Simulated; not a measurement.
# Sb: stress in a strained cell

Aim: deform Sb (equal xx and yy strain of +3 %) and compute stress, forces and field gradients with LAPW, PAW and all-electron datasets made for the crystal.

Program: an electronic-structure code. Level of theory: DFT PBE, scalar-relativistic. These are calculated values, not measurements.

**1. The system as given**

The structure is hexagonal, space group P6_3/mmc (No. 194). The conventional cell has a = 3.369 Å, b = 3.369 Å, c = 5.330 Å, α = 90.00°, β = 90.00°, γ = 120.00°. Sb (site symmetry -6m2) is surrounded by 12 Sb at 3.30 to 3.37 Å.

Coordinates:

```
CELL_PARAMETERS angstrom
3.36900 0.00000 0.00000
-1.68450 2.91764 0.00000
0.00000 0.00000 5.33000
ATOMIC_POSITIONS crystal
Sb 0.33333 0.66667 0.25000
Sb 0.66667 0.33333 0.75000
```

Atoms are numbered in the order of the input: Sb1, Sb2.

**2. After the deformation**

Space group P6_3/mmc before, P6_3/mmc after.

**3. All-electron LAPW**

Input file input.yaml:

```yaml
crystal:
  lattice:
    - [3.4700701849, 0.0, 0.0]
    - [-1.7350350925, 3.005168933, 0.0]
    - [0.0, 0.0, 5.33]
  atoms:
    - { symbol: Sb, position: [0.3333333333, 0.6666666667, 0.25] }
    - { symbol: Sb, position: [0.6666666667, 0.3333333333, 0.75] }
kpoints:
  mp_grid: { grid: [12, 12, 7] }
  band_path:
    path:
      - [0.0, 0.0, 0.0]
      - [0.5, 0.0, 0.0]
      - [0.3333333333, 0.3333333333, 0.0]
      - [0.0, 0.0, 0.0]
      - [0.0, 0.0, 0.5]
      - [0.5, 0.0, 0.5]
      - [0.3333333333, 0.3333333333, 0.5]
      - [0.0, 0.0, 0.5]
      - [0.5, 0.0, 0.5]
    npoints: 5
scf:
  occupations: { method: fermi_dirac, width: 0.05 }
hamiltonian:
  xc: pbe
  pseudopotentials: { kind: all_electron, lapw: { basis_error: 0.0005 } }
output:
  forces: true
  stress: true
  eigenvalues: true
```

The run is started by

```bash
$ dft run input.yaml --threads 1 --pin off --max-ram 3072MiB --backend cpu --events-out ev --progress --plain --runs-dir out
```

What it wrote, cut to the lines that bear on the results:

```text
LAPW: plane waves up to 6.733 Å⁻¹, error target 5.0e-4 eV per atom; small_component_spin mean_spin; Sb in spheres of 1.667 Å, 23 of its electrons in bands, Dirac shells []
[...]
Pseudopotentials: kind: all_electron
Pseudopotential: Sb, LAPW, valence charge 23, Koelling and Harmon's equation, gaussian nucleus
Functional definition: PBE
[...]
Crystal: 2 atoms, lattice volume = 55.582 Å³
Basis set: ecut = 172.74069220432125 eV, 299 PW (Γ), exchange–correlation at level 2
Bands: 28, of which v1, the nominal top of the filled ones, is band 23 counted from 1 (22 counted from 0)
Symmetry: 24 space group operations
Space group: P63/mmc (ITA 194), of the structure as read, at distance tolerance 3.8e-5 Å
k-points: 76 of 1008
[...]
SCF iter   1: F=—  HF=-352735.841297 eV  |F-HF|=—  |Δ(HF+E_count)|=         —  Δρ=4.57e-3  dr2=7.51e-3  ethr=1.62e-5  ⟨swp⟩=3.7  Hψ=15078  notcnv=0
[...]
SCF iter   7: F=-352735.827194 eV  HF=-352735.827194 eV  |F-HF|=1.62e-8  |Δ(HF+E_count)|=   4.23e-7  Δρ=8.94e-6  dr2=5.53e-8  ethr=1.61e-9  ⟨swp⟩=2.9  Hψ=6546  notcnv=0
[...]
NSCF: frozen V_eff on 41 k-points
SCF converged after 7 iterations
Free energy (F): -352735.827194 eV
[...]
E sigma→0 (E₀):  -352735.822414 eV
Entropy (-TS):   -0.009559 eV (-4.779 meV/atom)
Fermi energy:    14.028179 eV
[...]
--- Forces (eV/Å), atoms counted from 1 ---
  atom   1  Sb     0.00000000    -0.00000000     0.00000000
  atom   2  Sb    -0.00000000     0.00000000     0.00000000
[...]
--- Stress (GPa, compression-positive) ---
       -0.882732       0.000000       0.000000
        0.000000      -0.882732       0.000000
        0.000000       0.000000      -0.629277
  P = ⅓ Tr σ = -0.7982 GPa (-7.982 kbar)
--- Band table (eV; the first three rows and the last of 76) ---
[...]
```

Run time: 9.9 s. Hardware: 1 thread of Intel Xeon 6975P-C (Granite Rapids), shared host; peak memory 0.42 GiB.

Result: pressure -0.80 GPa; no gap.

**4. PAW on the default files**

Input file input.yaml:

```yaml
crystal:
  lattice:
    - [3.4700701849, 0.0, 0.0]
    - [-1.7350350925, 3.005168933, 0.0]
    - [0.0, 0.0, 5.33]
  atoms:
    - { symbol: Sb, position: [0.3333333333, 0.6666666667, 0.25] }
    - { symbol: Sb, position: [0.6666666667, 0.3333333333, 0.75] }
kpoints:
  mp_grid: { grid: [12, 12, 7] }
scf:
  occupations: { method: fermi_dirac, width: 0.05 }
hamiltonian:
  xc: pbe
  pseudopotentials: { kind: paw }
output:
  forces: true
  stress: true
  eigenvalues: true
  efg: { contact_densities: true }
```

The run is started by

```bash
$ dft run input.yaml --threads 1 --pin off --max-ram 3072MiB --backend cpu --events-out ev --progress --plain --runs-dir out
```

What it wrote, cut to the lines that bear on the results:

```text
Sb: output.efg is read without spin–orbit coupling, which moves field gradients at and beside such atoms by some per cent and up to a factor of two; PAW files take it under magnetization.noncollinear and magnetization.spin_orbit
[...]
Pseudopotentials: kind: paw
Pseudopotential: Sb, paw, valence charge 15, recommended cutoff 420 eV (normal)
Functional definition: PBE
[...]
Crystal: 2 atoms, lattice volume = 55.582 Å³
Basis set: ecut = 420 eV, 1091 PW (Γ), exchange–correlation on 48×48×72 points (8 copies of the dense FFT grid, shifted against one another)
Bands: 19, of which v1, the nominal top of the filled ones, is band 15 counted from 1 (14 counted from 0)
Symmetry: 24 space group operations
Space group: P63/mmc (ITA 194), of the structure as read, at distance tolerance 3.8e-5 Å
k-points: 76 of 1008
[...]
  atom   1  Sb     0.00000000    -0.00000000     0.00000000
  atom   2  Sb    -0.00000000     0.00000000     0.00000000
[...]
--- Stress (GPa, compression-positive) ---
       -0.890010       0.000000       0.000000
        0.000000      -0.890010       0.000000
        0.000000       0.000000      -0.631797
  P = ⅓ Tr σ = -0.8039 GPa (-8.039 kbar)
--- PAW observables at the nuclei: V_zz in 10²¹ V/m², potentials from the cell's mean, atoms counted from 1 ---
  atom   1  Sb V_zz =    +2.180323   η = 0.0000   by run symmetry: allowed
            electrostatic potential = -8411.057810 V   contact ρ = 1350150.124766 e/Å³
  atom   2  Sb V_zz =    +2.180323   η = 0.0000   by run symmetry: allowed
            electrostatic potential = -8411.057810 V   contact ρ = 1350150.124766 e/Å³
--- Band table (eV; the first three rows and the last of 76) ---
  k-point 0: bands = ["-18.1345", "-18.1342", "-18.1308", "-18.1308", "-18.1215", "-18.1215", "-18.1172", "-18.1172", "-18.0719", "-18.0719", "-1.5200", "2.6421", "5.6723", "13.9532", "13.9532", "15.7441", "15.7441", "17.0814", "18.0643"]
[...]
```

Run time: 2.4 s. Hardware: 1 thread of Intel Xeon 6975P-C (Granite Rapids), shared host; peak memory 0.45 GiB.

Read from it: pressure -0.80 GPa; no gap; Vzz Sb1 2.18 (η = 0.00) (10²¹ V/m²).

**5. All-electron PAW on datasets made for the crystal**

input.yaml: that of step 4 with these lines changed.

```diff
@@ -14,3 +14,3 @@
   xc: pbe
-  pseudopotentials: { kind: paw }
+  pseudopotentials: { kind: all_electron, datasets: crystal }
 output:
```

The run is started by

```bash
$ dft run input.yaml --threads 1 --pin off --max-ram 3072MiB --backend cpu --events-out ev --progress --plain --runs-dir out
```

What it wrote, cut to the lines that bear on the results:

```text
[...]
Sb: output.efg is read without spin–orbit coupling, which moves field gradients at and beside such atoms by some per cent and up to a factor of two; PAW files take it under magnetization.noncollinear and magnetization.spin_orbit
[...]
Pseudopotentials: kind: all_electron
Pseudopotential: Sb, paw, valence charge 15, recommended cutoff 160 eV (normal), Koelling and Harmon's equation, gaussian nucleus
Functional definition: PBE
[...]
Crystal: 2 atoms, lattice volume = 55.582 Å³
Basis set: ecut = 160 eV, 263 PW (Γ), exchange–correlation on 30×30×48 points (8 copies of the dense FFT grid, shifted against one another)
Bands: 9, of which v1, the nominal top of the filled ones, is band 5 counted from 1 (4 counted from 0)
Symmetry: 24 space group operations
Space group: P63/mmc (ITA 194), of the structure as read, at distance tolerance 3.8e-5 Å
k-points: 76 of 1008
[...]
        0.000000      -0.884406       0.000000
        0.000000       0.000000      -0.630388
  P = ⅓ Tr σ = -0.7997 GPa (-7.997 kbar)
  It holds what live shells' own plane waves past their cutoff add
--- PAW observables at the nuclei: V_zz in 10²¹ V/m², potentials from the cell's mean, atoms counted from 1 ---
  atom   1  Sb V_zz =    +2.130100   η = 0.0000   by run symmetry: allowed
            electrostatic potential = -8411.035287 V   contact ρ = 1350035.122837 e/Å³
  atom   2  Sb V_zz =    +2.130100   η = 0.0000   by run symmetry: allowed
            electrostatic potential = -8411.035287 V   contact ρ = 1350035.122837 e/Å³
--- Band table (eV; the first three rows and the last of 76) ---
  k-point 0: bands = ["1.3431", "5.5042", "8.5329", "16.8136", "16.8136", "18.6043", "18.6043", "19.9408", "20.9351"]
[...]
  guard bands above this table: 0 of the run's 9 bands, where the rule asks 2: the bands that hold charge and the lowest empty level above them stay in the table. A level can be missing at the table's top as with no guard band: raise scf.n_extra_bands
```

It took 2.9 s on 1 thread of Intel Xeon 6975P-C (Granite Rapids), shared host; peak memory 0.42 GiB.

This run gives: pressure -0.80 GPa; no gap; Vzz Sb1 2.13 (η = 0.00) (10²¹ V/m²).

**6. Side by side**

Stress (GPa, compression positive):

| method | xx | yy | zz | yz | xz | xy |
| --- | --- | --- | --- | --- | --- | --- |
| LAPW | -0.88 | -0.88 | -0.63 | 0.00 | 0.00 | 0.00 |
| PAW | -0.89 | -0.89 | -0.63 | 0.00 | 0.00 | 0.00 |
| crystal datasets | -0.88 | -0.88 | -0.63 | 0.00 | 0.00 | 0.00 |

```
          method  pressure (GPa)  Vzz Sb1 (10²¹ V/m²)  SCF cycles, all passes
            LAPW           -0.80                    –                       7
             PAW           -0.80                 2.18                       6
crystal datasets           -0.80                 2.13                       6
```

**7. Summary of results**

| quantity | value |
| --- | --- |
| pressure | LAPW -0.80, PAW -0.80, crystal datasets -0.80 GPa |
| largest shear or deviatoric stress (LAPW) | 0.17 GPa |

**Reading.** The largest part of the stress beyond the pressure is 0.17 GPa in size, in the zz component; the atoms are carried along and not relaxed. No run of the undeformed cell stands beside it, so the pressure holds what the given cell had before the change. PAW: stress within 0.01 GPa of LAPW. Crystal datasets: stress within 0.01 GPa of LAPW. Spin-orbit coupling is left out, though the cell holds Sb; in elements this heavy it can shift bands and gaps by tenths of an eV.
